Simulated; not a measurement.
# C6H14S2: a spread of methods and bases, part 2 of 2

Gaussian basis; the settings change from run to run.

## Step 8: wPBEh/def2-TZVPD

Set apart from the defaults: charge -1, multiplicity 2, atoms shaken by 0.08 Å, relativity set to none.

Input file in.yaml:

```yaml
crystal:
  periodic: [false, false, false]
  atoms:
    - {symbol: C, position_ang: [-1.547233, -3.667918, 0.733366]}
    - {symbol: C, position_ang: [-1.742038, -2.267309, 0.090442]}
    - {symbol: C, position_ang: [-1.082293, -1.093863, 0.875107]}
    - {symbol: S, position_ang: [-1.541607, 0.639674, 0.320876]}
    - {symbol: S, position_ang: [-0.629179, 1.907508, 1.243025]}
    - {symbol: C, position_ang: [1.073682, 1.812383, 0.292466]}
    - {symbol: C, position_ang: [0.981195, 2.583372, -1.009290]}
    - {symbol: C, position_ang: [2.141491, 2.571324, -1.551000]}
    - {symbol: H, position_ang: [-1.738853, -3.735428, 1.871076]}
    - {symbol: H, position_ang: [-0.420296, -3.906741, 0.760862]}
    - {symbol: H, position_ang: [-1.999396, -4.456827, 0.284053]}
    - {symbol: H, position_ang: [-1.734779, -2.240964, -0.900988]}
    - {symbol: H, position_ang: [-2.857377, -2.034338, 0.417692]}
    - {symbol: H, position_ang: [-0.091089, -1.309991, 0.735997]}
    - {symbol: H, position_ang: [-1.260092, -1.188395, 2.006391]}
    - {symbol: H, position_ang: [1.777100, 2.544482, 1.041499]}
    - {symbol: H, position_ang: [1.514251, 0.939828, 0.360974]}
    - {symbol: H, position_ang: [0.293414, 2.015294, -1.486873]}
    - {symbol: H, position_ang: [0.513486, 3.498806, -0.707874]}
    - {symbol: H, position_ang: [3.147562, 3.037253, -1.099257]}
    - {symbol: H, position_ang: [2.651594, 1.554617, -1.631433]}
    - {symbol: H, position_ang: [2.200802, 3.206848, -2.542747]}
basis:
  gaussian: {orbitals: def2-TZVPD}
total_charge: -1
magnetization: {spin_polarized: true, initial_magnetization: 1}
hamiltonian: {xc: {name: wPBEh}, pseudopotentials: {relativity: none}}
output: {forces: true}
```

Launch:

```sh
$ dft run in.yaml --threads 4 --pin off --events-out ev --progress --plain --max-ram 66560MiB --backend cuda --devices 0, --max-vram 37GiB
```

Log, shortened:

```text
Functional definition: wPBEh
  name "wPBEh"
  cite "Heyd, Scuseria & Ernzerhof, J. Chem. Phys. 118, 8207 (2003) doi:10.1063/1.1564060"
  cite "Krukau, Vydrov, Izmaylov & Scuseria, J. Chem. Phys. 125, 224106 (2006) doi:10.1063/1.2404663"
  cite "Heyd & Scuseria, J. Chem. Phys. 120, 7274 (2004) doi:10.1063/1.1668634"
  cite "Ernzerhof & Perdew, J. Chem. Phys. 109, 3313 (1998) doi:10.1063/1.476928"
  cite "Perdew, Burke & Ernzerhof, Phys. Rev. Lett. 77, 3865 (1996) doi:10.1103/PhysRevLett.77.3865"
  parent pbe
[...]
2388 factors; their error is unknown
314 factors; integrals over basis functions are off by at most 5.4e-7 eV
[...]
mean field -28105.34456244 eV, -1032.8523621830 hartree, gradient 8.7e-6 eV, S^2 0.750311; 10 other end points of the search recorded, 0 dependent functions left out
[...]
Atom 12 at    -2.857377    -2.034338     0.417692 Å, force     1.362954    -0.590189    -1.270965 eV/Å
Atom 13 at    -0.091089    -1.309991     0.735997 Å, force     3.180585     0.433211    -0.212744 eV/Å
Atom 14 at    -1.260092    -1.188395     2.006391 Å, force    -0.075911     0.099627    -1.626555 eV/Å
Atom 15 at     1.777100     2.544482     1.041499 Å, force    -1.641528    -1.810977    -1.663007 eV/Å
Atom 16 at     1.514251     0.939828     0.360974 Å, force     1.703589    -4.874509    -0.093508 eV/Å
Atom 17 at     0.293414     2.015294    -1.486873 Å, force    -2.508540    -1.408362    -2.416684 eV/Å
Atom 18 at     0.513486     3.498806    -0.707874 Å, force    -0.105139     0.987127    -0.289797 eV/Å
Atom 19 at     3.147562     3.037253    -1.099257 Å, force    -2.474649    -0.132224     0.341041 eV/Å
Atom 20 at     2.651594     1.554617    -1.631433 Å, force    -1.144988     0.747719    -0.815579 eV/Å
Atom 21 at     2.200802     3.206848    -2.542747 Å, force    -0.102873    -1.665171     1.016123 eV/Å
Dipole moment:    -0.246312    -0.981618    -0.913865 e Å
```

It took 26 s on 1 × H100 (card shared with other runs) with 4 threads of AMD EPYC 7R13, shared host; peak host memory 1.2 GiB.

Largest force 15.401 eV/Å, ⟨S²⟩ 0.750.

## Step 9: wB97X/def2-TZVPP

Options: atoms shaken by 0.15 Å, a grid of angular degree 47, high accuracy.

Input file in.yaml:

```yaml
crystal:
  periodic: [false, false, false]
  atoms:
    - {symbol: C, position_ang: [-1.641230, -3.278902, 0.941746]}
    - {symbol: C, position_ang: [-2.101171, -2.447729, 0.317164]}
    - {symbol: C, position_ang: [-1.082371, -1.228389, 0.833580]}
    - {symbol: S, position_ang: [-1.658672, 0.453672, 0.240901]}
    - {symbol: S, position_ang: [-0.499386, 1.831776, 1.327262]}
    - {symbol: C, position_ang: [1.158548, 2.004167, 0.421014]}
    - {symbol: C, position_ang: [0.870308, 2.332040, -0.700769]}
    - {symbol: C, position_ang: [2.244940, 2.713709, -1.548658]}
    - {symbol: H, position_ang: [-1.640705, -3.584973, 2.196287]}
    - {symbol: H, position_ang: [-0.496567, -3.958732, 0.956692]}
    - {symbol: H, position_ang: [-1.922183, -4.547512, 0.078446]}
    - {symbol: H, position_ang: [-1.882312, -2.298179, -0.939513]}
    - {symbol: H, position_ang: [-3.046595, -2.039620, 0.394033]}
    - {symbol: H, position_ang: [-0.014631, -1.166188, 0.686042]}
    - {symbol: H, position_ang: [-1.243917, -0.966139, 2.011899]}
    - {symbol: H, position_ang: [1.589003, 2.609317, 1.093168]}
    - {symbol: H, position_ang: [1.423544, 0.915716, 0.141175]}
    - {symbol: H, position_ang: [0.383698, 1.846018, -1.646756]}
    - {symbol: H, position_ang: [0.445356, 3.466632, -0.884267]}
    - {symbol: H, position_ang: [2.863605, 3.208393, -1.174590]}
    - {symbol: H, position_ang: [2.621944, 1.469139, -1.842136]}
    - {symbol: H, position_ang: [2.192344, 3.264163, -2.335700]}
basis:
  gaussian: {orbitals: def2-TZVPP, final_grid: {core_spheres: 20, valence_spheres: 16, degree: 47}}
hamiltonian: {xc: {name: wB97X}}
accuracy: high
```

Same command.

Log, shortened:

```text
Functional definition: wB97X
  name "wB97X"
  cite "Chai & Head-Gordon, J. Chem. Phys. 128, 084106 (2008) doi:10.1063/1.2834918"
  cite "Becke, J. Chem. Phys. 107, 8554 (1997) doi:10.1063/1.475007"
[...]
  # The coefficients of nought are those of the uniform gas.
[...]
      + exact_x_lr(omega)
[...]
      + integral(e_c_pw_opposite_spin*poly(b97_u_opposite, 1, cos1, cos2, cos3, cos4))
8501 factors; integrals over basis functions are off by at most 1.9e-7 eV
865 factors; integrals over basis functions are off by at most 2.4e-9 eV
[...]
mean field -28106.69840561 eV, -1032.9021150017 hartree, gradient 8.1e-8 eV, S^2 0.000000; 0 other end points of the search recorded, 0 dependent functions left out
reference -28106.69840072 eV, -1032.9021148222 hartree; 41, 41 occupied and 425, 425 virtual orbitals, 8501 factors
Total energy: -28106.69840072 eV, -1032.9021148222 hartree
```

Wall time 16 s (1 × H100 (card shared with other runs) with 4 threads of AMD EPYC 7R13, shared host); peak host memory 2.1 GiB.

## Step 10: BHLYP/6-31G

This run has D3(BJ) dispersion, relativity set to scalar, high accuracy, the search for lower states set to light.

Input file in.yaml:

```yaml
crystal:
  periodic: [false, false, false]
  atoms:
    - {symbol: C, position_ang: [-1.484147, -3.638524, 0.779189]}
    - {symbol: C, position_ang: [-1.855163, -2.264645, 0.245165]}
    - {symbol: C, position_ang: [-1.065885, -1.161906, 0.928163]}
    - {symbol: S, position_ang: [-1.563555, 0.444094, 0.241831]}
    - {symbol: S, position_ang: [-0.482244, 1.770950, 1.329562]}
    - {symbol: C, position_ang: [1.087973, 1.886508, 0.429471]}
    - {symbol: C, position_ang: [0.978005, 2.521206, -0.941551]}
    - {symbol: C, position_ang: [2.318220, 2.573693, -1.656471]}
    - {symbol: H, position_ang: [-1.680300, -3.711177, 1.852137]}
    - {symbol: H, position_ang: [-0.423593, -3.851345, 0.620456]}
    - {symbol: H, position_ang: [-2.059063, -4.422356, 0.281521]}
    - {symbol: H, position_ang: [-1.676986, -2.224179, -0.834423]}
    - {symbol: H, position_ang: [-2.925465, -2.084967, 0.389043]}
    - {symbol: H, position_ang: [0.006357, -1.300167, 0.769378]}
    - {symbol: H, position_ang: [-1.256261, -1.149241, 2.003396]}
    - {symbol: H, position_ang: [1.723069, 2.485970, 1.091691]}
    - {symbol: H, position_ang: [1.534703, 0.890211, 0.372134]}
    - {symbol: H, position_ang: [0.259407, 1.948309, -1.535182]}
    - {symbol: H, position_ang: [0.562712, 3.527838, -0.835594]}
    - {symbol: H, position_ang: [3.050518, 3.155891, -1.090025]}
    - {symbol: H, position_ang: [2.731071, 1.570864, -1.797381]}
    - {symbol: H, position_ang: [2.220637, 3.033006, -2.642500]}
basis:
  gaussian: {orbitals: 6-31G}
hamiltonian: {xc: {name: BHLYP}, dispersion: d3bj, pseudopotentials: {relativity: scalar}}
accuracy: high
scf: {lower_state_search: light}
output: {forces: true}
```

Launch:

```sh
$ dft run in.yaml --threads 4 --pin off --events-out ev --progress --plain --max-ram 66560MiB --backend cpu
```

Log, shortened:

```text
Functional definition: BHLYP
  name "BHLYP"
  cite "Becke, J. Chem. Phys. 98, 1372 (1993) doi:10.1063/1.464304"
  cite "Becke, Phys. Rev. A 38, 3098 (1988) doi:10.1103/PhysRevA.38.3098"
  cite "Lee, Yang & Parr, Phys. Rev. B 37, 785 (1988) doi:10.1103/PhysRevB.37.785"
[...]
2960 factors; integrals over basis functions are off by at most 2.1e-8 eV
[...]
mean field -28167.34933670 eV, -1035.1309956086 hartree, gradient 1.4e-8 eV, S^2 0.000000; 0 other end points of the search recorded, 0 dependent functions left out
[...]
reference -28167.34937191 eV, -1035.1309969027 hartree; 41, 41 occupied and 67, 67 virtual orbitals, 2960 factors
Total energy: -28168.11144724 eV, -1035.1590026545 hartree
Relativity: scalar
Atom 0 at    -1.484147    -3.638524     0.779189 Å, force     0.099174    -0.317625     0.138924 eV/Å
[...]
Atom 12 at    -2.925465    -2.084967     0.389043 Å, force     0.211460    -0.038297    -0.021715 eV/Å
Atom 13 at     0.006357    -1.300167     0.769378 Å, force    -0.243165    -0.013681     0.073712 eV/Å
Atom 14 at    -1.256261    -1.149241     2.003396 Å, force     0.075853    -0.056263    -0.251495 eV/Å
Atom 15 at     1.723069     2.485970     1.091691 Å, force    -0.135785    -0.161651    -0.222190 eV/Å
Atom 16 at     1.534703     0.890211     0.372134 Å, force    -0.073089     0.235211    -0.055416 eV/Å
Atom 17 at     0.259407     1.948309    -1.535182 Å, force     0.144124     0.126452     0.063228 eV/Å
Atom 18 at     0.562712     3.527838    -0.835594 Å, force     0.084455    -0.186925    -0.023703 eV/Å
Atom 19 at     3.050518     3.155891    -1.090025 Å, force    -0.137827    -0.098480    -0.093670 eV/Å
Atom 20 at     2.731071     1.570864    -1.797381 Å, force    -0.076054     0.171459     0.024624 eV/Å
Atom 21 at     2.220637     3.033006    -2.642500 Å, force     0.011044    -0.080570     0.177890 eV/Å
Dipole moment:     0.417908    -0.359206    -0.105130 e Å
```

Wall time 13 s (4 threads of AMD EPYC 7R13, shared host).

Largest force 3.396 eV/Å, dipole 2.69 D.

## Step 11: The runs in one table

```tsv
level	charge	multiplicity	geometry	functions	energy (eV)	time
SPW92/aug-cc-pVTZ	0	1	relaxed	698	-27989.475	5.5 s
SVWN5/STO-3G	-1	2	relaxed	62	-27659.593	1.9 s
wB97X-V/cc-pVTZ	1	2	shaken	444	-28089.012	16 s
wB97M-V/def2-SVP	0	1	relaxed	190	-28105.133	17 s
BLYP/pcseg-2	0	1	shaken	444	-28121.659	7 s
PBE/STO-3G	0	1	shaken	62	-27779.831	2.7 s
wPBEh/def2-TZVPD	-1	2	shaken	440	-28105.345	26 s
wB97X/def2-TZVPP	0	1	shaken	466	-28106.698	16 s
BHLYP/6-31G	0	1	relaxed	108	-28168.111	13 s
```

## Step 12: Results

This closing draws on all 2 parts.

| quantity | value |
| --- | --- |
| runs | 9 |
| quickest | SVWN5/STO-3G, 1.9 s |
| slowest | wPBEh/def2-TZVPD, 26 s |
| spread of total energies, same state and geometry | 178.6 eV |
| dipole, same state and geometry | 2.03 to 2.69 D |

**Reading.** wPBEh/def2-TZVPD took 14 times as long as SVWN5/STO-3G. The jobs differ in tasks and options as well as level. Total energies at one charge and spin differ by 179 eV between levels, so only differences within one level mean anything. Some of these runs are scalar-relativistic and others not, which shifts the totals of all-electron atoms past neon by eV; core potentials, where a basis has them, take the core out of the total altogether. At the PBE0-D4/def2-TZVP geometry and in the same state, runs without warnings or point charges leave forces up to 3.40 eV/Å (BHLYP/6-31G).
